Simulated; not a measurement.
**BaCuTeF: the cell at several levels of theory**

Cell and atoms of BaCuTeF (database structure) are relaxed in turn with PBE and r2SCAN.

Program: an electronic-structure code. PAW datasets, plane waves, zero pressure. Spin-unpolarised throughout; all numbers are computed.

### 1 The cell

Space group P4/nmm (No. 129), tetragonal; a = 4.449 Å, c = 9.527 Å in the conventional setting, 23.57 Å³ an atom. Around Ba lie 4 F at 2.69 Å; around Cu lie 4 Te at 2.69 Å; around Te lie 4 Cu at 2.69 Å; around F lie 4 Ba at 2.69 Å.

Structure file:

```
CELL_PARAMETERS angstrom
4.44881 0.00000 0.00000
0.00000 4.44881 0.00000
0.00000 0.00000 9.52665
ATOMIC_POSITIONS crystal
Ba 0.00000 0.50000 0.65883
Ba 0.50000 0.00000 0.34117
Cu 0.00000 0.00000 0.00000
Cu 0.50000 0.50000 0.00000
Te 0.50000 0.00000 0.84088
Te 0.00000 0.50000 0.15912
F 0.50000 0.50000 0.50000
F 0.00000 0.00000 0.50000
```

### 2 Relaxing with PBE

The input, input.yaml:

```yaml
crystal:
  lattice:
    - [4.448809, 0.0, 0.0]
    - [0.0, 4.448809, 0.0]
    - [0.0, 0.0, 9.526645]
  atoms:
    - { symbol: Ba, position: [0.0, 0.5, 0.658833] }
    - { symbol: Ba, position: [0.5, 0.0, 0.341167] }
    - { symbol: Cu, position: [0.0, 0.0, 0.0] }
    - { symbol: Cu, position: [0.5, 0.5, 0.0] }
    - { symbol: Te, position: [0.5, 0.0, 0.840878] }
    - { symbol: Te, position: [0.0, 0.5, 0.159122] }
    - { symbol: F, position: [0.5, 0.5, 0.5] }
    - { symbol: F, position: [0.0, 0.0, 0.5] }
kpoints:
  mp_grid: { grid: [6, 6, 4] }
hamiltonian:
  xc: pbe
scf:
  occupations: { method: fermi_dirac, width: 0.02 }
relax:
  f_tol: 0.005
  cell: {}
output:
  write_density: true
  write_potential: true
  elf: true
  volumetric_format: npy
```

Started as:

```bash
> dft run input.yaml --threads 4 --pin off --max-ram 5529MiB --backend cpu --events-out ev --progress --plain --runs-dir out
```

The program printed:

```text
Warning: RAYON_NUM_THREADS=4 ignored (pool sized by the plan → 4); use --threads N
Engine: dft, aarch64-unknown-linux-gnu
Pseudopotentials: kind: paw
Pseudopotential: Ba, paw, valence charge 10, recommended cutoff 420 eV (normal), Ba.paw
Pseudopotential: Cu, paw, valence charge 19, recommended cutoff 420 eV (normal), Cu.paw
Pseudopotential: Te, paw, valence charge 16, recommended cutoff 420 eV (normal), Te.paw
Pseudopotential: F, paw, valence charge 7, recommended cutoff 420 eV (normal), F.paw
Functional definition: PBE
  parameter kappa = 0.804
  parameter beta = 0.06672455060314922
  exchange = pbe_x(kappa = kappa, mu = beta*pi^2/3)
  correlation = pbe_c(beta = beta)
Crystal: 8 atoms, lattice volume = 188.550 Å³
Basis set: ecut = 420 eV, 3695 PW (Γ), exchange–correlation on 60×60×128 points (8 copies of the dense FFT grid, shifted against one another)
Bands: 63, of which v1, the nominal top of the filled ones, is band 52 counted from 1 (51 counted from 0)
Symmetry: 16 space group operations
Space group: P4/nmm (ITA 129), of the structure as read, at distance tolerance 5.7e-5 Å
k-points: 30 of 144
Non-local potential: Ba, projectors of the file, l = 0: 3, l = 1: 2, l = 2: 2, l = 3: 2
Non-local potential: Cu, projectors of the file, l = 0: 3, l = 1: 2, l = 2: 3, l = 3: 1
Non-local potential: Te, projectors of the file, l = 0: 2, l = 1: 2, l = 2: 2, l = 3: 2
Non-local potential: F, projectors of the file, l = 0: 2, l = 1: 2, l = 2: 1
PAW form: soft (Blöchl's): semilocal exchange-correlation on the pseudo side does not see the compensation charge
PAW one-centre angular grid: Ba, 194 points (default); XC on 64 Gauss nodes
PAW one-centre angular grid: Cu, 590 points (default); XC on 64 Gauss nodes
PAW one-centre angular grid: Te, 590 points (default); XC on 64 Gauss nodes
PAW one-centre angular grid: F, 110 points (default); XC on 64 Gauss nodes
Initial density: superposition of atomic densities (neutral atoms: chi_scale 0, normalization atom), corrected by the library's trained network
Initial wavefunctions: pseudopotential atomic-orbital guess
Functional: x = pbe(κ = 0.804, μ = 0.2195149727645171), c = pbe(β = 0.06672455060314922)
SCF iter   1: F=—  HF=-40735.988461 eV  |F-HF|=—  |Δ(HF+E_count)|=         —  Δρ=1.44e-3  dr2=7.24e-3  ethr=1.77e-3  ⟨swp⟩=8.3  Hψ=9461  notcnv=0  defer=3
preconditioner: auto → Resta (q_TF=auto, 2.471 Å⁻¹)  ε∞=5.9  [insulator: Δε(μ)=0.954 eV  Ē_g=9.453 eV  σ=0.020 eV  W_gap=1.00  n_scr=54 (ndim 8)  ℏωp=20.9 eV  f_vac=0.027  D(μ)=0.00/eV (n_scr^D=0)  ε∞_Penn≈5.9]
SCF iter   2: F=—  HF=-40735.988351 eV  |F-HF|=—  |Δ(HF+E_count)|=   1.10e-4  Δρ=9.97e-4  dr2=2.69e-3  ethr=6.96e-6  ⟨swp⟩=2.9  Hψ=4297  notcnv=0  defer=165
SCF iter   3: F=—  HF=-40735.989491 eV  |F-HF|=—  |Δ(HF+E_count)|=   1.14e-3  Δρ=1.93e-3  dr2=4.48e-3  ethr=2.59e-6  ⟨swp⟩=2.1  Hψ=3452  notcnv=0  defer=165  recentre
SCF iter   4: F=—  HF=-40735.988519 eV  |F-HF|=—  |Δ(HF+E_count)|=   9.72e-4  Δρ=2.34e-4  dr2=1.43e-4  ethr=2.59e-6  ⟨swp⟩=2.0  Hψ=3435  notcnv=0  defer=165
SCF iter   5: F=—  HF=-40735.988525 eV  |F-HF|=—  |Δ(HF+E_count)|=   5.67e-6  Δρ=7.86e-5  dr2=1.69e-5  ethr=1.38e-7  ⟨swp⟩=2.6  Hψ=3305  notcnv=0  defer=165
SCF iter   6: F=—  HF=-40735.988783 eV  |F-HF|=—  |Δ(HF+E_count)|=   2.58e-4  Δρ=3.19e-5  dr2=2.26e-6  ethr=1.63e-8  ⟨swp⟩=2.0  Hψ=2791  notcnv=0  defer=165
SCF iter   7: F=—  HF=-40735.988784 eV  |F-HF|=—  |Δ(HF+E_count)|=   5.06e-7  Δρ=2.17e-5  dr2=6.00e-7  ethr=2.17e-9  ⟨swp⟩=2.0  Hψ=3154  notcnv=0  defer=165
SCF iter   8: F=-40735.988784 eV  HF=-40735.988784 eV  |F-HF|=4.73e-9  |Δ(HF+E_count)|=   4.12e-8  Δρ=6.40e-6  dr2=6.80e-8  ethr=9.62e-11  ⟨swp⟩=8.8  Hψ=14884  notcnv=0
SCF 1 converged in 8 iterations: F = -40735.988784 eV  dr2 = 6.80e-8
relax step   1: F+E_penalty+E_count = -40735.98878364 eV  Δ(F+E_penalty+E_count) = +0.000e0 eV  max|allowed force component| = 9.627e-2 eV/Å  Δτ_max = 0.0000 Å  P = -0.300 GPa  Ω = 188.550 Å³  (8 SCF iters, dr2 threshold 1.00e-7 eV, accepted)
Crystal: 8 atoms, lattice volume = 186.325 Å³
Basis set: ecut = 420 eV, 3663 PW (Γ), exchange–correlation on 60×60×128 points (8 copies of the dense FFT grid, shifted against one another)
Initial density: handed on by an earlier stage of this run
Initial wavefunctions: those handed on with the density
iter 1 solved again at ethr=1.65e-5 eV; its pass at ethr=3.10e-3 eV (dr2=1.72e-2 eV) is discarded
SCF iter   1: F=—  HF=-40735.979029 eV  |F-HF|=—  |Δ(HF+E_count)|=         —  Δρ=2.22e-3  dr2=1.88e-2  ethr=1.65e-5  ⟨swp⟩=3.4  Hψ=10952  notcnv=0
preconditioner: auto → Resta (q_TF=auto, 2.476 Å⁻¹)  ε∞=5.9  [insulator: Δε(μ)=1.043 eV  Ē_g=9.503 eV  σ=0.020 eV  W_gap=1.00  n_scr=54 (ndim 8)  ℏωp=21.1 eV  f_vac=0.019  D(μ)=0.00/eV (n_scr^D=0)  ε∞_Penn≈5.9]
SCF iter   2: F=—  HF=-40735.976014 eV  |F-HF|=—  |Δ(HF+E_count)|=   3.02e-3  Δρ=1.37e-3  dr2=5.78e-3  ethr=1.65e-5  ⟨swp⟩=3.0  Hψ=2521  notcnv=0
SCF iter   3: F=—  HF=-40735.976173 eV  |F-HF|=—  |Δ(HF+E_count)|=   1.60e-4  Δρ=1.99e-3  dr2=4.46e-3  ethr=5.55e-6  ⟨swp⟩=3.1  Hψ=3603  notcnv=0
SCF iter   4: F=—  HF=-40735.975162 eV  |F-HF|=—  |Δ(HF+E_count)|=   1.01e-3  Δρ=4.29e-4  dr2=3.00e-4  ethr=4.28e-6  ⟨swp⟩=2.0  Hψ=3737  notcnv=0
SCF iter   5: F=—  HF=-40735.975392 eV  |F-HF|=—  |Δ(HF+E_count)|=   2.30e-4  Δρ=9.94e-5  dr2=2.21e-5  ethr=2.89e-7  ⟨swp⟩=2.3  Hψ=3471  notcnv=0
SCF iter   6: F=—  HF=-40735.975398 eV  |F-HF|=—  |Δ(HF+E_count)|=   6.30e-6  Δρ=3.64e-5  dr2=2.77e-6  ethr=2.13e-8  ⟨swp⟩=2.2  Hψ=3122  notcnv=0
SCF iter   7: F=-40735.975399 eV  HF=-40735.975399 eV  |F-HF|=1.02e-7  |Δ(HF+E_count)|=   1.10e-6  Δρ=1.50e-5  dr2=4.09e-7  ethr=5.57e-10  ⟨swp⟩=10.2  Hψ=16091  notcnv=0
SCF 2 converged in 7 iterations: F = -40735.975399 eV  dr2 = 4.09e-7
  Residual-converged pass: ⟨swp⟩=1.0  Hψ=2011  notcnv=0  max |occ|·‖R‖ = 7.0e-9 eV (tolerance 1.0e-8 eV)  dr2=4.09e-7  dr2_onsite=2.33e-8  max |Δocc| = 2.1e-23
relax step   2: F+E_penalty+E_count = -40735.97539912 eV  Δ(F+E_penalty+E_count) = +1.338e-2 eV  max|allowed force component| = 3.462e-1 eV/Å  Δτ_max = 0.0590 Å  P = +0.544 GPa  Ω = 186.325 Å³  energy of the carried Pulay correction = +2.081e-3 eV  (7 SCF iters, dr2 threshold 5.79e-7 eV, rejected (line search))
Crystal: 8 atoms, lattice volume = 185.760 Å³
Basis set: ecut = 420 eV, 3655 PW (Γ), exchange–correlation on 60×60×128 points (8 copies of the dense FFT grid, shifted against one another)
iter 1 solved again at ethr=2.85e-5 eV; its pass at ethr=3.10e-3 eV (dr2=2.96e-2 eV) is discarded
SCF iter   1: F=—  HF=-40735.997380 eV  |F-HF|=—  |Δ(HF+E_count)|=         —  Δρ=2.75e-3  dr2=3.20e-2  ethr=2.85e-5  ⟨swp⟩=3.2  Hψ=8680  notcnv=0
preconditioner: auto → Resta (q_TF=auto, 2.477 Å⁻¹)  ε∞=5.9  [insulator: Δε(μ)=0.990 eV  Ē_g=9.492 eV  σ=0.020 eV  W_gap=1.00  n_scr=54 (ndim 8)  ℏωp=21.1 eV  f_vac=0.023  D(μ)=0.00/eV (n_scr^D=0)  ε∞_Penn≈5.9]
SCF iter   2: F=—  HF=-40735.991705 eV  |F-HF|=—  |Δ(HF+E_count)|=   5.67e-3  Δρ=1.42e-3  dr2=1.01e-2  ethr=2.85e-5  ⟨swp⟩=3.5  Hψ=3675  notcnv=0
SCF iter   3: F=—  HF=-40735.991295 eV  |F-HF|=—  |Δ(HF+E_count)|=   4.10e-4  Δρ=2.73e-3  dr2=9.28e-3  ethr=9.68e-6  ⟨swp⟩=3.1  Hψ=4133  notcnv=0
SCF iter   4: F=—  HF=-40735.989177 eV  |F-HF|=—  |Δ(HF+E_count)|=   2.12e-3  Δρ=5.70e-4  dr2=5.60e-4  ethr=8.92e-6  ⟨swp⟩=2.0  Hψ=3172  notcnv=0
SCF iter   5: F=—  HF=-40735.989076 eV  |F-HF|=—  |Δ(HF+E_count)|=   1.01e-4  Δρ=2.01e-4  dr2=1.02e-4  ethr=5.39e-7  ⟨swp⟩=2.1  Hψ=3702  notcnv=0
SCF iter   6: F=—  HF=-40735.989062 eV  |F-HF|=—  |Δ(HF+E_count)|=   1.36e-5  Δρ=5.90e-5  dr2=7.60e-6  ethr=9.81e-8  ⟨swp⟩=2.0  Hψ=2776  notcnv=0
SCF iter   7: F=—  HF=-40735.989290 eV  |F-HF|=—  |Δ(HF+E_count)|=   2.28e-4  Δρ=3.41e-5  dr2=1.58e-6  ethr=7.30e-9  ⟨swp⟩=2.0  Hψ=3172  notcnv=0
SCF iter   8: F=—  HF=-40735.989291 eV  |F-HF|=—  |Δ(HF+E_count)|=   6.16e-7  Δρ=7.86e-6  dr2=9.83e-8  ethr=1.52e-9  ⟨swp⟩=2.0  Hψ=2956  notcnv=0
SCF iter   9: F=—  HF=-40735.989291 eV  |F-HF|=—  |Δ(HF+E_count)|=   2.65e-8  Δρ=2.77e-6  dr2=1.14e-8  ethr=9.45e-11  ⟨swp⟩=2.0  Hψ=3232  notcnv=0
SCF iter  10: F=—  HF=-40735.989291 eV  |F-HF|=—  |Δ(HF+E_count)|=   8.36e-9  Δρ=1.80e-6  dr2=4.18e-9  ethr=1.09e-11  ⟨swp⟩=2.0  Hψ=3006  notcnv=0
SCF iter  11: F=—  HF=-40735.989291 eV  |F-HF|=—  |Δ(HF+E_count)|=  3.64e-10  Δρ=3.20e-7  dr2=1.80e-10  ethr=4.02e-12  ⟨swp⟩=2.2  Hψ=3023  notcnv=0
SCF iter  12: F=-40735.989291 eV  HF=-40735.989291 eV  |F-HF|=0.00e0  |Δ(HF+E_count)|=  8.73e-11  Δρ=1.44e-7  dr2=3.31e-11  ethr=1.00e-12  ⟨swp⟩=6.5  Hψ=9824  notcnv=0
SCF 3 converged in 12 iterations: F = -40735.989291 eV  dr2 = 3.31e-11
relax step   3: F+E_penalty+E_count = -40735.98929105 eV  Δ(F+E_penalty+E_count) = -5.074e-4 eV  max|allowed force component| = 1.077e-1 eV/Å  Δτ_max = 0.0273 Å  P = +0.314 GPa  Ω = 185.760 Å³  energy of the carried Pulay correction = +2.613e-3 eV  (12 SCF iters, rejected (line search))
[... 16 lines left out ...]
relax step   4: F+E_penalty+E_count = -40735.99197042 eV  Δ(F+E_penalty+E_count) = -3.187e-3 eV  max|allowed force component| = 1.514e-3 eV/Å  Δτ_max = 0.0134 Å  P = -0.059 GPa  Ω = 187.760 Å³  energy of the carried Pulay correction = +7.364e-4 eV  (12 SCF iters, accepted)
[... 12 lines left out ...]
relax step   5: F+E_penalty+E_count = -40735.99222183 eV  Δ(F+E_penalty+E_count) = -2.514e-4 eV  max|allowed force component| = 9.510e-3 eV/Å  Δτ_max = 0.0007 Å  P = +0.005 GPa  Ω = 187.528 Å³  energy of the carried Pulay correction = +9.530e-4 eV  (8 SCF iters, dr2 threshold 8.75e-9 eV, accepted)
[... 9 lines left out ...]
relax step   6: F+E_penalty+E_count = -40735.99224417 eV  Δ(F+E_penalty+E_count) = -2.234e-5 eV  max|allowed force component| = 3.412e-4 eV/Å  Δτ_max = 0.0013 Å  P = -0.001 GPa  Ω = 187.517 Å³  energy of the carried Pulay correction = +9.629e-4 eV  (5 SCF iters, dr2 threshold 5.65e-9 eV, accepted)
Initial wavefunctions: pseudopotential atomic-orbital guess (no wavefunctions were taken with the density)
iter 1 solved again at ethr=5.81e-8 eV; its pass at ethr=3.10e-3 eV (dr2=6.04e-5 eV) is discarded
SCF iter   1: F=—  HF=-40735.991064 eV  |F-HF|=—  |Δ(HF+E_count)|=         —  Δρ=2.76e-5  dr2=2.10e-7  ethr=5.81e-8  ⟨swp⟩=4.5  Hψ=16570  notcnv=0
SCF iter   2: F=—  HF=-40735.991302 eV  |F-HF|=—  |Δ(HF+E_count)|=   2.38e-4  Δρ=1.56e-5  dr2=2.12e-7  ethr=2.02e-10  ⟨swp⟩=2.7  Hψ=3637  notcnv=0
SCF iter   3: F=—  HF=-40735.991302 eV  |F-HF|=—  |Δ(HF+E_count)|=   4.72e-8  Δρ=1.06e-5  dr2=8.47e-8  ethr=2.02e-10  ⟨swp⟩=2.0  Hψ=3433  notcnv=0
SCF iter   4: F=—  HF=-40735.991302 eV  |F-HF|=—  |Δ(HF+E_count)|=   1.21e-8  Δρ=3.88e-6  dr2=1.33e-8  ethr=8.14e-11  ⟨swp⟩=2.0  Hψ=3450  notcnv=0
SCF iter   5: F=—  HF=-40735.991302 eV  |F-HF|=—  |Δ(HF+E_count)|=  7.28e-11  Δρ=6.79e-7  dr2=2.05e-10  ethr=1.28e-11  ⟨swp⟩=2.2  Hψ=3460  notcnv=0
SCF iter   6: F=-40735.991302 eV  HF=-40735.991302 eV  |F-HF|=7.28e-11  |Δ(HF+E_count)|=  3.35e-10  Δρ=1.82e-7  dr2=4.85e-11  ethr=1.00e-12  ⟨swp⟩=8.9  Hψ=11849  notcnv=0
SCF 7 converged in 6 iterations: F = -40735.991302 eV  dr2 = 4.85e-11
relax step   7: F+E_penalty+E_count = -40735.99130201 eV  Δ(F+E_penalty+E_count) = +9.422e-4 eV  max|allowed force component| = 3.384e-4 eV/Å  Δτ_max = 0.0000 Å  P = -0.009 GPa  Ω = 187.517 Å³  stress off target by 1.01e-2 GPa  SCF on the basis re-selected at this cell (its energy is not comparable with the rows above)  (6 SCF iters)
basis re-selected at this cell: Δ(F+E_penalty+E_count) = +9.422e-4 eV, ΔP = -0.008 GPa vs the last step (what re-selecting the basis moved, of the pressure what is left beyond the Pulay correction that the steps carried, after the strain that the cell walked since its last selection, with what the two solves' SCF thresholds leave and, on support functions, any second-order correction that the steps lacked; it is no measure of the basis error at this ecutwfc). This SCF's stress stands 1.01e-2 GPa from its target on what of the cell is left free (relax.cell.stress_tol is 5.00e-2 GPa) and its largest allowed force component is 3.38e-4 eV/Å (relax.f_tol is 5.00e-3 eV/Å): within both
SCF converged after 6 iterations
Free energy (F): -40735.991302 eV
Harris-Foulkes:  -40735.991302 eV  (|F-HF|=7.28e-11)
Internal energy: -40735.991302 eV  (E = F + TS)
E sigma→0 (E₀):  -40735.991302 eV
Fermi energy:    10.391834 eV
--- Per-component energies (eV) ---
  E_band       = -1533.377684
  E_kinetic    = 1714.641612
  E_local      = -18596.472072  (includes V_loc(G=0)·N_el)
  E_nonlocal   = 441.596695
  E_hartree    = 8863.729931
  E_xc         = -923.865344
  E_vxc        = -915.757717  (∫ρ·V_xc dr)
  E_paw        = -23523.478569  (= ΣΔE_a)
  E_vpaw       = -1904.849646  (= ΣTr[D̂ρ^β])
  E_aug_tail   = 0.004224  (compensation charges beyond the density's cutoff)
  E_ewald      = -8712.147779
  E_smearing   = -0.000000  (= −TS)
  E_closure    = -0.000000  (closes the sum)
  Σ components = -40735.991302   (vs F -40735.991302, Δ=0.00e0)
--- Forces (eV/Å), atoms counted from 1 ---
  atom   1  Ba     0.00000000     0.00000000    -0.00020483
  atom   2  Ba     0.00000000     0.00000000     0.00020483
  atom   3  Cu     0.00000000     0.00000000     0.00000000
  atom   4  Cu     0.00000000     0.00000000     0.00000000
  atom   5  Te     0.00000000     0.00000000    -0.00033840
  atom   6  Te     0.00000000     0.00000000     0.00033840
  atom   7  F      0.00000000     0.00000000     0.00000000
  atom   8  F      0.00000000     0.00000000     0.00000000
  max |Σ_I F_I| component: 6.78e-21 eV/Å
--- Stress (GPa, compression-positive) ---
       -0.008735       0.000000       0.000000
        0.000000      -0.008735       0.000000
        0.000000       0.000000      -0.010086
  P = ⅓ Tr σ = -0.0092 GPa (-0.092 kbar)
--- Band table (eV; the first three rows and the last of 30) ---
  k-point 0: bands = ["-102.0006", "-102.0003", "-59.4156", "-59.4150", "-59.3968", "-59.3968", "-59.3929", "-59.3929", "-26.6942", "-26.6937", "-26.6917", "-26.6912", "-26.6901", "-26.6901", "-26.6893", "-26.6893", "-26.6788", "-26.6786", "-17.9983", "-17.8477", "-13.9704", "-13.9316", "-3.2003", "-3.2003", "-3.1808", "-3.1501", "-2.9812", "-2.9812", "-1.6784", "-1.0364", "4.0986", "4.1511", "4.1817", "4.1817", "4.7850", "4.7850", "5.2703", "6.4256", "6.5392", "6.5392", "6.8734", "6.8734", "7.2286", "7.7209", "7.8848", "7.9909", "8.2573", "8.2573", "8.2734", "9.2642", "9.8808", "9.8808", "10.8689", "11.6742", "11.8500", "12.0181", "13.4009", "13.9643", "14.1553", "14.4632", "14.5552", "14.7058", "14.7058"]
  k-point 1: bands = ["-102.0007", "-102.0003", "-59.4156", "-59.4150", "-59.3968", "-59.3968", "-59.3929", "-59.3929", "-26.6942", "-26.6937", "-26.6917", "-26.6912", "-26.6901", "-26.6901", "-26.6893", "-26.6893", "-26.6788", "-26.6786", "-17.9982", "-17.8477", "-13.9704", "-13.9316", "-3.2211", "-3.2002", "-3.2002", "-3.1086", "-2.9814", "-2.9814", "-1.6760", "-1.0381", "4.0336", "4.1506", "4.1819", "4.1819", "4.7846", "4.7846", "5.4087", "6.3498", "6.5352", "6.5352", "6.8792", "6.8792", "7.2286", "7.7261", "7.8889", "7.9909", "8.2586", "8.2586", "8.2734", "9.2011", "9.8733", "9.8733", "10.9402", "11.7547", "11.7774", "12.1349", "13.6755", "13.7695", "13.9629", "14.5355", "14.5556", "14.7153", "14.7153"]
  k-point 2: bands = ["-102.0007", "-102.0003", "-59.4156", "-59.4150", "-59.3968", "-59.3968", "-59.3929", "-59.3929", "-26.6942", "-26.6937", "-26.6917", "-26.6912", "-26.6901", "-26.6901", "-26.6893", "-26.6893", "-26.6788", "-26.6786", "-17.9982", "-17.8477", "-13.9703", "-13.9316", "-3.2424", "-3.2000", "-3.2000", "-3.0862", "-2.9816", "-2.9816", "-1.6735", "-1.0399", "3.9768", "4.1499", "4.1821", "4.1821", "4.7844", "4.7844", "5.5623", "6.2503", "6.5313", "6.5313", "6.8850", "6.8850", "7.2286", "7.7313", "7.8925", "7.9909", "8.2599", "8.2599", "8.2734", "9.1454", "9.8659", "9.8659", "11.0574", "11.4952", "11.9528", "12.4249", "13.3202", "13.9614", "14.1597", "14.3031", "14.5559", "14.7253", "14.7253"]
  k-point 29: bands = ["-102.0005", "-102.0005", "-59.4153", "-59.4153", "-59.3971", "-59.3971", "-59.3926", "-59.3926", "-26.6924", "-26.6924", "-26.6920", "-26.6920", "-26.6907", "-26.6907", "-26.6894", "-26.6894", "-26.6781", "-26.6781", "-17.8354", "-17.8354", "-14.0801", "-14.0801", "-3.2906", "-3.2906", "-3.2095", "-3.2095", "-3.0238", "-3.0238", "-1.0727", "-1.0727", "4.1335", "4.1335", "4.6433", "4.6433", "4.7535", "4.7535", "4.9047", "4.9047", "6.5425", "6.5425", "6.9071", "6.9071", "7.4713", "7.4713", "7.5981", "7.5981", "7.8627", "7.8627", "7.9967", "7.9967", "8.3989", "8.3989", "12.6721", "12.6721", "12.8487", "12.8487", "13.9151", "13.9151", "14.5129", "14.5129", "16.0604", "16.0604", "16.1941"]
--- Relaxed structure (6 steps of the walk, 4 accepted, 1 SCFs on fresh bases) ---
  F+E_penalty+E_count = -40735.99130201 eV   max|allowed force component| = 3.384e-4 eV/Å   (the final SCF, on the basis selected at the relaxed cell)
  cell:  # Å, volume = 187.5172 Å³
    - [4.439653559146825, 9.338743114123903e-36, 0.0]
    - [9.338743114123903e-36, 4.439653559146825, 0.0]
    - [0.0, 0.0, 9.513558823283615]
  atoms:
    - { symbol: Ba, position: [7.609730447785436e-37, 0.5, 0.6574956632439164] }
    - { symbol: Ba, position: [0.5, -3.382102421237974e-37, 0.3425043367560837] }
    - { symbol: Cu, position: [1.7756037711499355e-36, -1.6910512106189864e-36, 3.790546037693299e-36] }
    - { symbol: Cu, position: [0.5, 0.5, -2.2743276226159792e-35] }
    - { symbol: Te, position: [0.5, 1.3528409684951889e-36, 0.8399045732677204] }
    - { symbol: Te, position: [-3.973970344954618e-36, 0.5, 0.1600954267322798] }
    - { symbol: F, position: [0.5, 0.5, 0.5] }
    - { symbol: F, position: [4.143075466016516e-36, -3.382102421237972e-37, 0.5] }
```

It took 59 s on 4 threads of Arm Neoverse V1, shared host; peak memory 0.79 GiB.

Step by step:

```
step  energy change (meV/atom)  largest force (eV/Å)  pressure (GPa)  volume (Å³/atom)
   1                       0.0                0.0963           -0.30            23.569
  2*                       1.7                0.3462            0.54            23.291
  3*                      -0.1                0.1077            0.31            23.220
   4                      -0.4                0.0015           -0.06            23.470
   5                      -0.4                0.0095            0.01            23.441
   6                      -0.4                0.0003            0.00            23.440
   7                      -0.3                0.0003           -0.01            23.440
```

A star marks a trial step that the optimiser took back.

Step 7 solves the same cell on a plane-wave basis chosen anew, so the energy can jump there without a move.

The table lists every geometry solved, with passes on a fresh basis, whose energies don't compare exactly with the rows above.

|  | before | after | change |
| --- | --- | --- | --- |
| a (Å) | 4.449 | 4.440 | -0.21 % |
| c (Å) | 9.527 | 9.514 | -0.14 % |
| volume (Å³/atom) | 23.569 | 23.440 | -0.55 % |
| shortest distance (Å) | 2.690 | 2.678 | -0.45 % |
| space group | P4/nmm | P4/nmm | same |

Density in a lattice plane of the grid's cell (edges 4.44 and 9.51 Å, at 0.000 of the third edge), which holds Ba and Cu and Te and F.

Ten even steps from '0' (0.02 e/Å³) to '9' (70.38 e/Å³):
```
100000000000
000000000000
000001210000
000000100000
000000000000
000000000000
000000000000
000000000000
000000000000
100000000000
000000000000
000000000000
000000000000
000000000000
000000000000
000000000000
000000000000
000000000000
100000000000
920000000002
```
Columns run along the first of these edges and rows up along the second, over one cell in 12 and 20 even steps from the bottom left corner. Atoms in the plane (fractional): Ba at (0.50, 0.34), Cu at (0.00, 0.00), Te at (0.50, 0.84), F at (0.00, 0.50).

ELF in the same plane.

Ten even steps from '0' (0.01) to '9' (0.93):
```
421355555312
112553135521
125630003652
126651015662
015775557751
001578887510
000035653000
652000000025
887200000278
488201210288
885148984158
640498689404
001892029810
001796269710
000389998300
110014541001
111000000011
111100000111
421111111112
962124442126
```
Columns run along the first of these edges and rows up along the second, over one cell in 12 and 20 even steps from the bottom left corner. Atoms in the plane (fractional): Ba at (0.50, 0.34), Cu at (0.00, 0.00), Te at (0.50, 0.84), F at (0.00, 0.50).

Both are smooth fields of the valence electrons: close to the nuclei they are not physical.

Outside the cores ELF peaks at 0.82 in the shell around F, 0.5 Å from F; 0.78 beside Te, off the lines to its neighbours, 1.5 Å from Te.

(Part 1 of 2 ends here.)
